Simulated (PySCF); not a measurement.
# C7H13B: electronic structure in real space, part 2 of 4

Aim: take C7H13B and analyse its density (charges, bond critical points, surface potential), localise its valence orbitals, probe its ring current by NICS and compute its lowest excited states.

PySCF 2.14.0; Gaussian basis, gas phase. Earlier steps stand in the parts before.

## 4. Localised orbitals (TPSS/def2-svp)

input.py reads:

```python
import numpy as np
from pyscf import gto, scf, dft, lo
from pyscf.data.elements import chemcore

def solve(mol, dm0=None, hcore=None):
    mf = (dft.UKS if mol.spin else dft.RKS)(mol, xc='tpss')
    mf.grids.level = 3
    mf = mf.density_fit(auxbasis='def2-universal-jkfit')
    mf.conv_tol, mf.max_cycle = 1e-8, 80
    if hcore is not None:
        mf.get_hcore = lambda *args: hcore
    mf.kernel(dm0)
    if not mf.converged:
        mf = mf.newton().run(mf.mo_coeff, mf.mo_occ, max_cycle=30)
    assert mf.converged, 'SCF not converged'
    return mf

mol = gto.M(atom='''
C     -2.94396    -0.07718     0.32128
B     -1.75548     0.46543    -0.55005
C     -0.26582     0.13577    -0.19897
C      0.65380     1.31939     0.18144
C      1.99092     0.57001     0.37299
C      1.51673    -0.84351     0.04452
C      0.66293    -0.60103    -1.20491
C      0.20228    -0.92140     0.83029
H     -2.65118    -0.42123     1.31009
H     -3.74912     0.64629     0.43295
H     -3.38451    -0.93220    -0.19460
H     -1.97979     1.10933    -1.50591
H      0.70022     2.06436    -0.61187
H      0.31518     1.80956     1.09382
H      2.76440     0.91518    -0.31284
H      2.37132     0.65020     1.39124
H      2.25795    -1.63925     0.08392
H      1.09787    -0.01190    -2.00988
H      0.21354    -1.50711    -1.60505
H     -0.30871    -1.87499     0.72031
H      0.22900    -0.62759     1.87825
''', basis='def2-svp', charge=0, spin=0, verbose=4)
mf = solve(mol)
occ_all = mf.mo_coeff[:, mf.mo_occ > 0]
occ = occ_all[:, chemcore(mol):]
bo = lo.Boys(mol, occ)
loc = bo.kernel()
for _ in range(5):
    new, stable = bo.stability(return_status=True)
    if stable:
        break
    loc = bo.kernel(new)
fock, s = mf.get_fock(), mf.get_ovlp()
ortho = lo.orth_ao(mol, 'meta_lowdin')
labels = mol.ao_labels(fmt=None)
vir = loc[:, :0]
both = np.hstack([loc, vir])
p = (ortho.T @ s @ both) ** 2
pop = np.array([p[[l[0] == a for l in labels]].sum(0) for a in range(mol.natm)])
spd = np.array([[p[[l[0] == a and l[2][-1] == k for l in labels]].sum(0) for k in 'spd'] for a in range(mol.natm)])
eps = np.einsum('pi,pq,qi->i', both, fock, both)
for i in np.argsort(eps):
    top = np.argsort(-pop[:, i])[:3]
    print('%3d %s %9.4f Eh ' % (i + 1, 'occ' if i < loc.shape[1] else 'vir', eps[i]), '  '.join('%s%d %.3f' % (mol.atom_symbol(a), a + 1, pop[a, i]) for a in top))
np.savez('result.npz', c=both, nocc=loc.shape[1], pop=pop, spd=spd, eps=eps, e=mf.e_tot)
```

Started as:

```
$ OMP_NUM_THREADS=1 python input.py
```

Log:

```text
[ENV] PYSCF_TMPDIR <dir>
[ENV] PYSCF_MAX_MEMORY 1650
[INPUT] verbose = 4
[INPUT] num. atoms = 21
[INPUT] num. electrons = 60
[INPUT] charge = 0
[INPUT] spin (= nelec alpha-beta = 2S) = 0
[INPUT] symmetry False subgroup None
[INPUT] Mole.unit = angstrom
[INPUT] Symbol           X                Y                Z      unit          X                Y                Z       unit  Magmom
[INPUT]  1 C     -2.943960000000  -0.077180000000   0.321280000000 AA   -5.563278121675  -0.145849062294   0.607131209300 Bohr   0.0
[INPUT]  2 B     -1.755480000000   0.465430000000  -0.550050000000 AA   -3.317376417151   0.879535230156  -1.039443854817 Bohr   0.0
[INPUT]  3 C     -0.265820000000   0.135770000000  -0.198970000000 AA   -0.502326998432   0.256568115932  -0.375998807005 Bohr   0.0
[INPUT]  4 C      0.653800000000   1.319390000000   0.181440000000 AA    1.235502940241   2.493285751490   0.342871908041 Bohr   0.0
[INPUT]  5 C      1.990920000000   0.570010000000   0.372990000000 AA    3.762293535919   1.077162788263   0.704848947202 Bohr   0.0
[INPUT]  6 C      1.516730000000  -0.843510000000   0.044520000000 AA    2.866204304912  -1.594002883332   0.084130607066 Bohr   0.0
[INPUT]  7 C      0.662930000000  -0.601030000000  -1.204910000000 AA    1.252756139758  -1.135782092647  -2.276949904750 Bohr   0.0
[INPUT]  8 C      0.202280000000  -0.921400000000   0.830290000000 AA    0.382253800477  -1.741193651174   1.569020703965 Bohr   0.0
[INPUT]  9 H     -2.651180000000  -0.421230000000   1.310090000000 AA   -5.010004106924  -0.796009335451   2.475711298531 Bohr   0.0
[INPUT] 10 H     -3.749120000000   0.646290000000   0.432950000000 AA   -7.084810008129   1.221311097045   0.818156925630 Bohr   0.0
[INPUT] 11 H     -3.384510000000  -0.932200000000  -0.194600000000 AA   -6.395796965852  -1.761602693320  -0.367740703840 Bohr   0.0
[INPUT] 12 H     -1.979790000000   1.109330000000  -1.505910000000 AA   -3.741260884153   2.096329881764  -2.845757468244 Bohr   0.0
[INPUT] 13 H      0.700220000000   2.064360000000  -0.611870000000 AA    1.323224026943   3.901075022507  -1.156266723838 Bohr   0.0
[INPUT] 14 H      0.315180000000   1.809560000000   1.093820000000 AA    0.595603879940   3.419572805968   2.067020229572 Bohr   0.0
[INPUT] 15 H      2.764400000000   0.915180000000  -0.312840000000 AA    5.223958898748   1.729439554679  -0.591181920809 Bohr   0.0
[INPUT] 16 H      2.371320000000   0.650200000000   1.391240000000 AA    4.481145353704   1.228699926192   2.629062573540 Bohr   0.0
[INPUT] 17 H      2.257950000000  -1.639250000000   0.083920000000 AA    4.266907102962  -3.097733549693   0.158585816373 Bohr   0.0
[INPUT] 18 H      1.097870000000  -0.011900000000  -2.009880000000 AA    2.074673620376  -0.022487740882  -3.798122743241 Bohr   0.0
[INPUT] 19 H      0.213540000000  -1.507110000000  -1.605050000000 AA    0.403532116640  -2.848025139593  -3.033104916233 Bohr   0.0
[INPUT] 20 H     -0.308710000000  -1.874990000000   0.720310000000 AA   -0.583377351914  -3.543217586298   1.361188624785 Bohr   0.0
[INPUT] 21 H      0.229000000000  -0.627590000000   1.878250000000 AA    0.432747282525  -1.185973218516   3.549378093464 Bohr   0.0

nuclear repulsion = 372.200400755678
number of shells = 87
number of NR pGTOs = 283
number of NR cGTOs = 177
basis = def2-svp
ecp = {}

******** <class 'pyscf.df.df_jk.DFRKS'> ********
method = DFRKS
initial guess = minao
damping factor = 0
level_shift factor = 0
DIIS = <class 'pyscf.scf.diis.CDIIS'>
diis_start_cycle = 1
diis_space = 8
diis_damp = 0
SCF conv_tol = 1e-08
SCF conv_tol_grad = None
SCF max_cycles = 80
direct_scf = False
XC library pyscf.dft.libxc version 7.0.0
    S. Lehtola, C. Steigemann, M. J.T. Oliveira, and M. A.L. Marques.,  SoftwareX 7, 1–5 (2018)
XC functionals = tpss
    J. Tao, J. P. Perdew, V. N. Staroverov, and G. E. Scuseria.,  Phys. Rev. Lett. 91, 146401 (2003)
    J. P. Perdew, J. Tao, V. N. Staroverov, and G. E. Scuseria.,  J. Chem. Phys. 120, 6898 (2004)
    J. Tao, J. P. Perdew, V. N. Staroverov, and G. E. Scuseria.,  Phys. Rev. Lett. 91, 146401 (2003)
    J. P. Perdew, J. Tao, V. N. Staroverov, and G. E. Scuseria.,  J. Chem. Phys. 120, 6898 (2004)
radial grids:
    Treutler-Ahlrichs [JCP 102, 346 (1995); DOI:10.1063/1.469408] (M4) radial grids

becke partition: Becke, JCP 88, 2547 (1988); DOI:10.1063/1.454033
pruning grids: <function nwchem_prune at 0x7f487454fd80>
grids dens level: 3
symmetrized grids: False
atomic radii adjust function: <function treutler_atomic_radii_adjust at 0x7f48745902c0>
small_rho_cutoff = 0
Set gradient conv threshold to 0.0001
Initial guess from minao.
tot grids = 240376
init E= -299.720279199243
  HOMO = -0.348051963735565  LUMO = -0.138178875430433  gap/eV = 5.71094
cycle= 1 E= -299.129899751209  delta_E= 0.59  |g|= 0.568  |ddm|=  4.8
  HOMO = -0.148985114210156  LUMO = -1.42134338143585e-05  gap/eV = 4.05370
cycle= 2 E= -299.022938241982  delta_E= 0.107  |g|= 0.86  |ddm|= 1.96
  HOMO = -0.241311794548453  LUMO = -0.0484930352905502  gap/eV = 5.24687
cycle= 3 E= -299.223730284633  delta_E= -0.201  |g|= 0.107  |ddm|= 1.36
  HOMO = -0.240882728603216  LUMO = -0.0556359849047561  gap/eV = 5.04082
cycle= 4 E= -299.226164506371  delta_E= -0.00243  |g|= 0.0381  |ddm|= 0.217
  HOMO = -0.243019939509741  LUMO = -0.0546198362320829  gap/eV = 5.12663
cycle= 5 E= -299.226529995276  delta_E= -0.000365  |g|= 0.00948  |ddm|= 0.0508
  HOMO = -0.242147009584628  LUMO = -0.054080972884639  gap/eV = 5.11754
cycle= 6 E= -299.226553952087  delta_E= -2.4e-05  |g|= 0.00222  |ddm|= 0.0153
  HOMO = -0.242311357946693  LUMO = -0.0543310688992338  gap/eV = 5.11520
cycle= 7 E= -299.226555310103  delta_E= -1.36e-06  |g|= 0.000522  |ddm|= 0.00383
  HOMO = -0.242318849348867  LUMO = -0.0543342116916374  gap/eV = 5.11532
cycle= 8 E= -299.226555371521  delta_E= -6.14e-08  |g|= 0.000186  |ddm|= 0.000774
  HOMO = -0.242313875177196  LUMO = -0.0543197193785798  gap/eV = 5.11558
cycle= 9 E= -299.226555380523  delta_E= -9e-09  |g|= 3.29e-05  |ddm|= 0.000247
  HOMO = -0.242317253408898  LUMO = -0.0543278647349332  gap/eV = 5.11545
Extra cycle  E= -299.226555380336  delta_E= 1.86e-10  |g|= 4.28e-05  |ddm|= 0.00011
converged SCF energy = -299.226555380336

******** <class 'pyscf.lo.boys.Boys'> ********
conv_tol = 1e-06
conv_tol_grad = None
max_cycle = 100
max_stepsize = 0.05
max_iters = 20
kf_interval = 5
kf_trust_region = 5
ah_start_tol = 1000000000.0
ah_start_cycle = 1
ah_level_shift = 0
ah_conv_tol = 1e-12
ah_lindep = 1e-14
ah_max_cycle = 40
ah_trust_region = 3
init_guess = atomic
algorithm = ciah
Set conv_tol_grad to 0.000316228
Init f(x)= 115.19932120081  |g|= 33.7792
macro= 1  f(x)= 94.979901929183  delta_f= -20.2194  |g|= 25.3777  4 KF 20 Hx
macro= 2  f(x)= 77.121847096434  delta_f= -17.8581  |g|= 15.3533  4 KF 20 Hx
macro= 3  f(x)= 67.507793439509  delta_f= -9.61405  |g|= 13.7102  4 KF 20 Hx
macro= 4  f(x)= 61.261062209568  delta_f= -6.24673  |g|= 10.2317  4 KF 20 Hx
macro= 5  f(x)= 58.853341600909  delta_f= -2.40772  |g|= 9.78468  2 KF 5 Hx
macro= 6  f(x)= 58.811781109507  delta_f= -0.0415605  |g|= 0.000370448  3 KF 8 Hx
macro= 7  f(x)= 58.811781109507  delta_f= -6.82121e-13  |g|= 3.03218e-05  1 KF 1 Hx
macro X = 7  f(x)= 58.811781109507  |g|= 3.03218e-05  14 intor 22 KF 94 Hx
stability: lowest eigs of H = [13.25622371 15.01165428 15.29114452]
Boys wavefunction is stable in the internal stability analysis
  4 occ   -0.4501 Eh  C5 0.495  C6 0.491  C7 0.002
  2 occ   -0.4478 Eh  C4 0.495  C5 0.494  B2 0.004
  1 occ   -0.4461 Eh  C7 0.495  C6 0.485  B2 0.004
 19 occ   -0.4454 Eh  C3 0.483  C4 0.482  B2 0.021
 20 occ   -0.4421 Eh  C8 0.493  C6 0.489  C7 0.004
 21 occ   -0.4366 Eh  C7 0.486  C3 0.475  B2 0.020
 17 occ   -0.4355 Eh  C8 0.498  C3 0.478  C6 0.004
  7 occ   -0.4322 Eh  C7 0.538  H19 0.454  C5 0.002
  8 occ   -0.4319 Eh  C6 0.537  H17 0.456  C4 0.002
  3 occ   -0.4302 Eh  C1 0.531  H11 0.437  B2 0.031
  5 occ   -0.4299 Eh  C7 0.538  H18 0.457  C8 0.002
 15 occ   -0.4287 Eh  C8 0.537  H20 0.455  C4 0.002
 16 occ   -0.4268 Eh  C4 0.539  H14 0.455  C7 0.002
  9 occ   -0.4267 Eh  C8 0.536  H21 0.459  C7 0.002
 10 occ   -0.4259 Eh  C4 0.540  H13 0.453  C8 0.002
  6 occ   -0.4255 Eh  C5 0.538  H16 0.454  C7 0.002
 18 occ   -0.4254 Eh  C5 0.539  H15 0.454  C8 0.002
 12 occ   -0.4225 Eh  C1 0.539  H10 0.444  B2 0.015
 14 occ   -0.4200 Eh  C1 0.541  H9 0.450  B2 0.007
 22 occ   -0.3932 Eh  C3 0.568  B2 0.420  C5 0.002
 13 occ   -0.3845 Eh  C1 0.582  B2 0.413  C3 0.001
 11 occ   -0.3506 Eh  H12 0.507  B2 0.485  H9 0.002
```

Run time: 3.3 min. Hardware: 1 thread of AMD EPYC (Zen 3), shared host; peak memory 0.73 GiB.

## 5. Post-processing

Foster–Boys orbitals, occupied:

- σ bond C5–C6 (C5 50 %, C6 49 %; −12.2 eV)
- σ bond C4–C5 (C4 50 %, C5 49 %; −12.2 eV)
- σ bond C7–C6 (C7 50 %, C6 48 %; −12.1 eV)
- σ bond C3–C4 (C3 48 %, C4 48 %; −12.1 eV)
- σ bond C8–C6 (C8 49 %, C6 49 %; −12.0 eV)
- σ bond C7–C3 (C7 49 %, C3 48 %; −11.9 eV)
- σ bond C8–C3 (C8 50 %, C3 48 %; −11.8 eV)
- σ bond C7–H19 (C7 54 %, H19 45 %; −11.8 eV)
- σ bond C6–H17 (C6 54 %, H17 46 %; −11.8 eV)
- σ bond C1–H11 (C1 53 %, H11 44 %, B2 3 %; −11.7 eV)
- σ bond C7–H18 (C7 54 %, H18 46 %; −11.7 eV)
- σ bond C8–H20 (C8 54 %, H20 46 %; −11.7 eV)
- σ bond C4–H14 (C4 54 %, H14 46 %; −11.6 eV)
- σ bond C8–H21 (C8 54 %, H21 46 %; −11.6 eV)
- σ bond C4–H13 (C4 54 %, H13 45 %; −11.6 eV)
- σ bond C5–H16 (C5 54 %, H16 45 %; −11.6 eV)
- σ bond C5–H15 (C5 54 %, H15 45 %; −11.6 eV)
- σ bond C1–H10 (C1 54 %, H10 44 %; −11.5 eV)
- σ bond C1–H9 (C1 54 %, H9 45 %; −11.4 eV)
- σ bond C3–B2 (C3 57 %, B2 42 %; −10.7 eV)
- σ bond C1–B2 (C1 58 %, B2 41 %; −10.5 eV)
- σ bond H12–B2 (H12 51 %, B2 48 %; −9.5 eV)

[end of part 2 of 4]
